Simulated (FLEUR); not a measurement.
# In3Cu (Pm-3m) in FLEUR: notebook, part 2 of 2

FLEUR MaX-R8.1 (later development tree). The steps go on from the part before.

**6. Equation of state, r2SCAN, 23.42 Å³/atom (volume scaled by 1.04)**

Changes to inp.xml since step 5:

```diff
@@ -27,3 +27,3 @@
       <xi:include xmlns:xi="http://www.w3.org/2001/XInclude" href="sym.xml"> </xi:include>
-      <bulkLattice scale="1.0000000000">
+      <bulkLattice scale="1.0131594038">
          <bravaisMatrix>
```

Potentials or basis: all-electron, FLAPW.

Started as:

```console
> inpgen -f crystal.txt -profile fastHighL
> # inp.xml edited to the form shown
> fleur_MPI
```

It took 2.6 min on 1 thread of Arm Neoverse V2, shared host; peak memory 0.1 GiB.

Results (log left out):

```yaml
Free_energy: -525321.8990 eV
Band_gap_on_the_k_mesh: none (metal or under the smearing width)
Valence_electrons_inside_the_program's_atomic_spheres: In 19.43; Cu 18.37 (radii In 2.66, Cu 2.66 bohr)
```

Caveat: the meta-GGA is that of a development version, with a GGA for the radial functions and cores and without core tails.

**7. Equation of state, r2SCAN, 23.87 Å³/atom (volume scaled by 1.06)**

Changes to inp.xml since step 6:

```diff
@@ -27,3 +27,3 @@
       <xi:include xmlns:xi="http://www.w3.org/2001/XInclude" href="sym.xml"> </xi:include>
-      <bulkLattice scale="1.0131594038">
+      <bulkLattice scale="1.0196128224">
          <bravaisMatrix>
```

Started as:

```console
> inpgen -f crystal.txt -profile fastHighL
> # inp.xml edited to the form shown
> fleur_MPI
```

Wall time 2.7 min (1 thread of Arm Neoverse V2, shared host); peak memory 0.1 GiB.

It converged, with:

| Quantity | Value |
| --- | --- |
| Free energy | -525321.8578 eV |
| Band gap on the k mesh | none (metal or under the smearing width) |
| Valence electrons inside the program's atomic spheres | In 19.42; Cu 18.35 (radii In 2.66, Cu 2.66 bohr) |

Caveat: the meta-GGA is that of a development version, with a GGA for the radial functions and cores and without core tails.

**8. Equation of state, r2SCAN**

Potentials or basis: all-electron, FLAPW.

This step only gathers the single runs of the series.

Results:

| Property | Result |
| --- | --- |
| Equilibrium volume | 21.74 Å³/atom |
| Bulk modulus | 51 GPa |

Energy against volume, from the lowest point:
```tsv
volume (Å³/atom)	energy (meV/atom)
21.169	2.41
21.620	0.00
22.521	4.08
23.421	18.13
23.872	28.43
```

Caveat: the meta-GGA is that of a development version, with a GGA for the radial functions and cores and without core tails.
